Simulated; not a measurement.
# MgSe+ (doublet): PBE, BLYP, r2SCAN, B97M-V, PBE0, B3LYP, wB97M-V, B2PLYP over vertical gaps between states, def2-QZVPP

Aim: run MgSe+ (doublet) with these functionals over vertical gaps between states, and hold them against the top wave-function level at the same points.

Computed with an electronic-structure code, Gaussian basis. Level: def2-QZVPP, all electrons in the functionals, frozen cores in the correlation of double hybrids and RPA.

To be run: PBE, BLYP, r2SCAN, B97M-V, PBE0, B3LYP, wB97M-V, B2PLYP, at charge 1, doublet; charge 1, quartet.

4 further runs of the same task are left out: 4 set aside as unsound or not needed.

## (1) The geometry

The geometry is a PBE0/def2-TZVP stationary point (not a proven minimum). No spin-orbit coupling is included. The filled d shell of Se may be among the frozen orbitals whatever the setting's name suggests; the logs give the count.

2 atoms, charge 1, spin multiplicity 2.

Atoms are counted from 1 here; the program's logs count them from 0.

Bond lengths: Se1–Mg2 2.369 Å.

No dispersion term is added; B97M-V, wB97M-V hold VV10 nonlocal correlation. B3LYP takes the VWN-RPA correlation.

The geometry shown and the zero of energy belong to the point charge 1, doublet. The yardstick, RCCSD(T), and other wave-function levels (R restricted, U unrestricted, valence and pair active spaces) come from earlier runs.

## (2) PBE, charge 1, doublet

Contents of in.yaml:

```yaml
crystal:
  periodic: [false, false, false]
  atoms:
    - {symbol: Se, position_ang: [0.000000, 0.000000, 0.000000]}
    - {symbol: Mg, position_ang: [0.000000, 0.000000, 2.369500]}
basis:
  gaussian: {orbitals: "def2-QZVPP.json"}
total_charge: 1
magnetization: {spin_polarized: true, initial_magnetization: 1}
hamiltonian: {xc: {name: PBE}}
output: {orbitals: {seedname: orbitals}}
```

Command:

```console
$ dft run in.yaml --threads 1 --pin off --events-out ev --progress --plain --max-ram 2393MiB
```

What it wrote:

```text
Functional definition: PBE
  name "PBE"
  cite "Perdew, Burke & Ernzerhof, Phys. Rev. Lett. 77, 3865 (1996) doi:10.1103/PhysRevLett.77.3865"
  parent pbe
  parameter kappa = 0.804
  parameter beta = 0.06672455060314922
  exchange = pbe_x(kappa = kappa, mu = beta*pi^2/3)
  correlation = pbe_c(beta = beta)
868 factors; their error is unknown
mean field evaluation 1: about -70768.9106 eV, gradient 2.8e1 eV
mean field evaluation 2: about -70709.5603 eV, gradient 8.4e1 eV
mean field evaluation 4: about -70774.1270 eV, gradient 9.3e0 eV
mean field evaluation 8: about -70774.8499 eV, gradient 1.2e-1 eV
mean field evaluation 16: about -70774.6230 eV, gradient 6.2e0 eV
mean field evaluation 32: about -70773.1411 eV, gradient 7.9e-4 eV
mean field evaluation 64: about -70773.4402 eV, gradient 3.7e0 eV
mean field -70774.85003139 eV, -2600.9277657374 hartree, gradient 5.5e-5 eV, S^2 0.756912; 11 other end points of the search recorded, 0 dependent functions left out
reference -70774.85006844 eV, -2600.9277670989 hartree; 23, 22 occupied and 129, 130 virtual orbitals, 868 factors
Total energy: -70774.85006844 eV, -2600.9277670989 hartree
```

It took 17 s on 1 thread of Intel Xeon at 2.60GHz, shared host; peak memory 0.33 GiB.

From the report: ⟨S²⟩ of the determinant 0.757 (pure doublet: 0.75).

## (3) PBE, charge 1, quartet

in.yaml, as its differences from that of step 2:

```diff
@@ -8,3 +8,3 @@
 total_charge: 1
-magnetization: {spin_polarized: true, initial_magnetization: 1}
+magnetization: {spin_polarized: true, initial_magnetization: 3}
 hamiltonian: {xc: {name: PBE}}
```

The command is unchanged.

What it wrote:

```text
Functional definition: PBE
  name "PBE"
  cite "Perdew, Burke & Ernzerhof, Phys. Rev. Lett. 77, 3865 (1996) doi:10.1103/PhysRevLett.77.3865"
  parent pbe
  parameter kappa = 0.804
  parameter beta = 0.06672455060314922
  exchange = pbe_x(kappa = kappa, mu = beta*pi^2/3)
  correlation = pbe_c(beta = beta)
868 factors; their error is unknown
mean field evaluation 1: about -70771.4984 eV, gradient 1.7e1 eV
mean field evaluation 2: about -70771.2499 eV, gradient 2.3e1 eV
mean field evaluation 4: about -70773.2376 eV, gradient 5.8e-1 eV
mean field evaluation 8: about -70773.2327 eV, gradient 1.4e-2 eV
mean field evaluation 16: about -70771.7248 eV, gradient 7.3e0 eV
mean field -70773.23271912 eV, -2600.8683306075 hartree, gradient 5.9e-5 eV, S^2 3.752780; 1 other end points of the search recorded, 0 dependent functions left out
reference -70773.23276159 eV, -2600.8683321684 hartree; 24, 21 occupied and 128, 131 virtual orbitals, 868 factors
Total energy: -70773.23276159 eV, -2600.8683321684 hartree
```

It took 3.3 s on 1 thread of Intel Xeon at 2.60GHz, shared host.

From the report: ⟨S²⟩ of the determinant 3.753 (pure quartet: 3.75).

From charge 1, doublet: +156.0 kJ/mol.

## (4) BLYP, charge 1, doublet

in.yaml, as its differences from that of step 3:

```diff
@@ -8,4 +8,3 @@
 total_charge: 1
-magnetization: {spin_polarized: true, initial_magnetization: 3}
-hamiltonian: {xc: {name: PBE}}
-output: {orbitals: {seedname: orbitals}}
+magnetization: {spin_polarized: true, initial_magnetization: 1}
+hamiltonian: {xc: {name: BLYP}}
```

Launched as before.

What it wrote (excerpt; [...] marks lines left out):

```text
Functional definition: BLYP
  name "BLYP"
  cite "Becke, Phys. Rev. A 38, 3098 (1988) doi:10.1103/PhysRevA.38.3098"
  cite "Lee, Yang & Parr, Phys. Rev. B 37, 785 (1988) doi:10.1103/PhysRevB.37.785"
[...]
868 factors; their error is unknown
[...]
mean field -70789.43861899 eV, -2601.4638864428 hartree, gradient 7.5e-6 eV, S^2 0.755418; 10 other end points of the search recorded, 0 dependent functions left out
reference -70789.43887974 eV, -2601.4638960252 hartree; 23, 22 occupied and 129, 130 virtual orbitals, 868 factors
Total energy: -70789.43887974 eV, -2601.4638960252 hartree
```

Wall time 17 s (1 thread of Intel Xeon at 2.60GHz, shared host); peak memory 0.33 GiB.

From the report: ⟨S²⟩ of the determinant 0.755 (pure doublet: 0.75).

## (5) BLYP, charge 1, quartet

in.yaml, as its differences from that of step 4:

```diff
@@ -8,3 +8,3 @@
 total_charge: 1
-magnetization: {spin_polarized: true, initial_magnetization: 1}
+magnetization: {spin_polarized: true, initial_magnetization: 3}
 hamiltonian: {xc: {name: BLYP}}
```

Same command.

What it wrote:

```text
Functional definition: BLYP
  name "BLYP"
  cite "Becke, Phys. Rev. A 38, 3098 (1988) doi:10.1103/PhysRevA.38.3098"
  cite "Lee, Yang & Parr, Phys. Rev. B 37, 785 (1988) doi:10.1103/PhysRevB.37.785"
  parameter beta = 0.0042
  parameter a = 0.04918
  parameter b = 0.132
  parameter c = 0.2533
  parameter d = 0.349
  exchange = b88_x(beta = beta)
  correlation = lyp_c(a = a, b = b, c = c, d = d)
868 factors; their error is unknown
mean field evaluation 1: about -70785.9420 eV, gradient 1.7e1 eV
mean field evaluation 2: about -70785.3346 eV, gradient 2.4e1 eV
mean field evaluation 4: about -70787.7877 eV, gradient 6.6e-1 eV
mean field evaluation 8: about -70787.7828 eV, gradient 1.3e-2 eV
mean field evaluation 16: about -70786.3094 eV, gradient 7.0e0 eV
mean field -70787.78282922 eV, -2601.4030372913 hartree, gradient 6.2e-5 eV, S^2 3.752074; 1 other end points of the search recorded, 0 dependent functions left out
reference -70787.78308817 eV, -2601.4030468074 hartree; 24, 21 occupied and 128, 131 virtual orbitals, 868 factors
Total energy: -70787.78308817 eV, -2601.4030468074 hartree
```

Wall time 3.6 s (1 thread of Intel Xeon at 2.60GHz, shared host).

From the report: ⟨S²⟩ of the determinant 3.752 (pure quartet: 3.75).

From charge 1, doublet: +159.8 kJ/mol.

## (6) r2SCAN, charge 1, doublet

in.yaml, as its differences from that of step 5:

```diff
@@ -8,3 +8,3 @@
 total_charge: 1
-magnetization: {spin_polarized: true, initial_magnetization: 3}
-hamiltonian: {xc: {name: BLYP}}
+magnetization: {spin_polarized: true, initial_magnetization: 1}
+hamiltonian: {xc: {name: r2SCAN}}
```

The command is unchanged.

What it wrote (excerpt; [...] marks lines left out):

```text
Functional definition: r2SCAN
  name "r2SCAN"
  cite "Furness, Kaplan, Ning, Perdew & Sun, J. Phys. Chem. Lett. 11, 8208 (2020) doi:10.1021/acs.jpclett.0c02405"
  cite "Furness, Kaplan, Ning, Perdew & Sun, J. Phys. Chem. Lett. 11, 9248 (2020) doi:10.1021/acs.jpclett.0c03077"
  parent r2scan
[...]
868 factors; their error is unknown
[...]
mean field -70786.87896754 eV, -2601.3698209873 hartree, gradient 8.0e-5 eV, S^2 0.762736; 6 other end points of the search recorded, 0 dependent functions left out
reference -70786.87898274 eV, -2601.3698215456 hartree; 23, 22 occupied and 129, 130 virtual orbitals, 868 factors
Total energy: -70786.87898274 eV, -2601.3698215456 hartree
```

Run time: 18 s. Hardware: 1 thread of Intel Xeon at 2.60GHz, shared host; peak memory 0.35 GiB.

From the report: ⟨S²⟩ of the determinant 0.763 (pure doublet: 0.75).

## (7) r2SCAN, charge 1, quartet

in.yaml, as its differences from that of step 6:

```diff
@@ -8,3 +8,3 @@
 total_charge: 1
-magnetization: {spin_polarized: true, initial_magnetization: 1}
+magnetization: {spin_polarized: true, initial_magnetization: 3}
 hamiltonian: {xc: {name: r2SCAN}}
```

Same command.

What it wrote:

```text
Functional definition: r2SCAN
  name "r2SCAN"
  cite "Furness, Kaplan, Ning, Perdew & Sun, J. Phys. Chem. Lett. 11, 8208 (2020) doi:10.1021/acs.jpclett.0c02405"
  cite "Furness, Kaplan, Ning, Perdew & Sun, J. Phys. Chem. Lett. 11, 9248 (2020) doi:10.1021/acs.jpclett.0c03077"
  parent r2scan
  parameter k0 = 0.174
  parameter k1 = 0.065
  parameter a1 = 4.9479
  exchange = r2scan_x(k0 = k0, k1 = k1, a1 = a1)
  correlation = r2scan_c
868 factors; their error is unknown
mean field evaluation 1: about -70783.8635 eV, gradient 1.6e1 eV
mean field evaluation 2: about -70784.3075 eV, gradient 2.0e1 eV
mean field evaluation 4: about -70785.3581 eV, gradient 4.0e-1 eV
mean field evaluation 8: about -70785.3508 eV, gradient 9.7e-3 eV
mean field evaluation 16: about -70785.1264 eV, gradient 1.5e0 eV
mean field -70785.35080576 eV, -2601.3136620778 hartree, gradient 2.0e-5 eV, S^2 3.755672; 1 other end points of the search recorded, 0 dependent functions left out
reference -70785.35082175 eV, -2601.3136626651 hartree; 24, 21 occupied and 128, 131 virtual orbitals, 868 factors
Total energy: -70785.35082175 eV, -2601.3136626651 hartree
```

Wall time 6.5 s (1 thread of Intel Xeon at 2.60GHz, shared host).

From the report: ⟨S²⟩ of the determinant 3.756 (pure quartet: 3.75).

From charge 1, doublet: +147.4 kJ/mol.

## (8) B97M-V, charge 1, doublet

in.yaml, as its differences from that of step 7:

```diff
@@ -8,3 +8,3 @@
 total_charge: 1
-magnetization: {spin_polarized: true, initial_magnetization: 3}
-hamiltonian: {xc: {name: r2SCAN}}
+magnetization: {spin_polarized: true, initial_magnetization: 1}
+hamiltonian: {xc: {name: B97M-V}}
```

The command is unchanged.

What it wrote (excerpt; [...] marks lines left out):

```text
Functional definition: B97M-V
  name "B97M-V"
  cite "Mardirossian & Head-Gordon, J. Chem. Phys. 142, 074111 (2015) doi:10.1063/1.4907719"
  cite "Becke, J. Chem. Phys. 107, 8554 (1997) doi:10.1063/1.475007"
  cite "Vydrov & Van Voorhis, J. Chem. Phys. 133, 244103 (2010) doi:10.1063/1.3521275"
  # Of w^i u^j: cxij and so on, Table III.
[...]
  gx(w, u) = cx00 + cx01*u + cx02*u^2 + (cx10 + cx11*u)*w
  gss(w, u) = css00 + css02*u^2 + css10*w + (css32*w^3 + css42*w^4)*u^2
  gos(w, u) = cos00 + cos01*u + cos03*u^3 + cos10*w + cos32*w^3*u^2
[...]
      + integral(e_c_pw_mod_opposite_spin*gos(b97_w_opposite, b97_u_opposite)) + vv10(b, c)
868 factors; their error is unknown
[...]
mean field -70774.70456412 eV, -2600.9224199135 hartree, gradient 2.7e-5 eV, S^2 0.766308; 12 other end points of the search recorded, 0 dependent functions left out
reference -70774.70461671 eV, -2600.9224218464 hartree; 23, 22 occupied and 129, 130 virtual orbitals, 868 factors
Total energy: -70774.70461671 eV, -2600.9224218464 hartree
```

It took 44 s on 1 thread of Intel Xeon at 2.60GHz, shared host; peak memory 0.44 GiB.

From the report: ⟨S²⟩ of the determinant 0.766 (pure doublet: 0.75).

## (9) B97M-V, charge 1, quartet

in.yaml, as its differences from that of step 8:

```diff
@@ -8,3 +8,3 @@
 total_charge: 1
-magnetization: {spin_polarized: true, initial_magnetization: 1}
+magnetization: {spin_polarized: true, initial_magnetization: 3}
 hamiltonian: {xc: {name: B97M-V}}
```

Launched as before.

What it wrote (excerpt; [...] marks lines left out):

```text
Functional definition: B97M-V
  name "B97M-V"
  cite "Mardirossian & Head-Gordon, J. Chem. Phys. 142, 074111 (2015) doi:10.1063/1.4907719"
  cite "Becke, J. Chem. Phys. 107, 8554 (1997) doi:10.1063/1.475007"
  cite "Vydrov & Van Voorhis, J. Chem. Phys. 133, 244103 (2010) doi:10.1063/1.3521275"
  # Of w^i u^j: cxij and so on, Table III.
[...]
  gx(w, u) = cx00 + cx01*u + cx02*u^2 + (cx10 + cx11*u)*w
  gss(w, u) = css00 + css02*u^2 + css10*w + (css32*w^3 + css42*w^4)*u^2
  gos(w, u) = cos00 + cos01*u + cos03*u^3 + cos10*w + cos32*w^3*u^2
[...]
      + integral(e_c_pw_mod_opposite_spin*gos(b97_w_opposite, b97_u_opposite)) + vv10(b, c)
868 factors; their error is unknown
[...]
mean field -70773.14135996 eV, -2600.8649732204 hartree, gradient 2.6e-5 eV, S^2 3.754515; 1 other end points of the search recorded, 0 dependent functions left out
reference -70773.14142415 eV, -2600.8649755792 hartree; 24, 21 occupied and 128, 131 virtual orbitals, 868 factors
Total energy: -70773.14142415 eV, -2600.8649755792 hartree
```

Run time: 10 s. Hardware: 1 thread of Intel Xeon at 2.60GHz, shared host; peak memory 0.41 GiB.

From the report: ⟨S²⟩ of the determinant 3.755 (pure quartet: 3.75).

From charge 1, doublet: +150.8 kJ/mol.

[end of part 1 of 2]
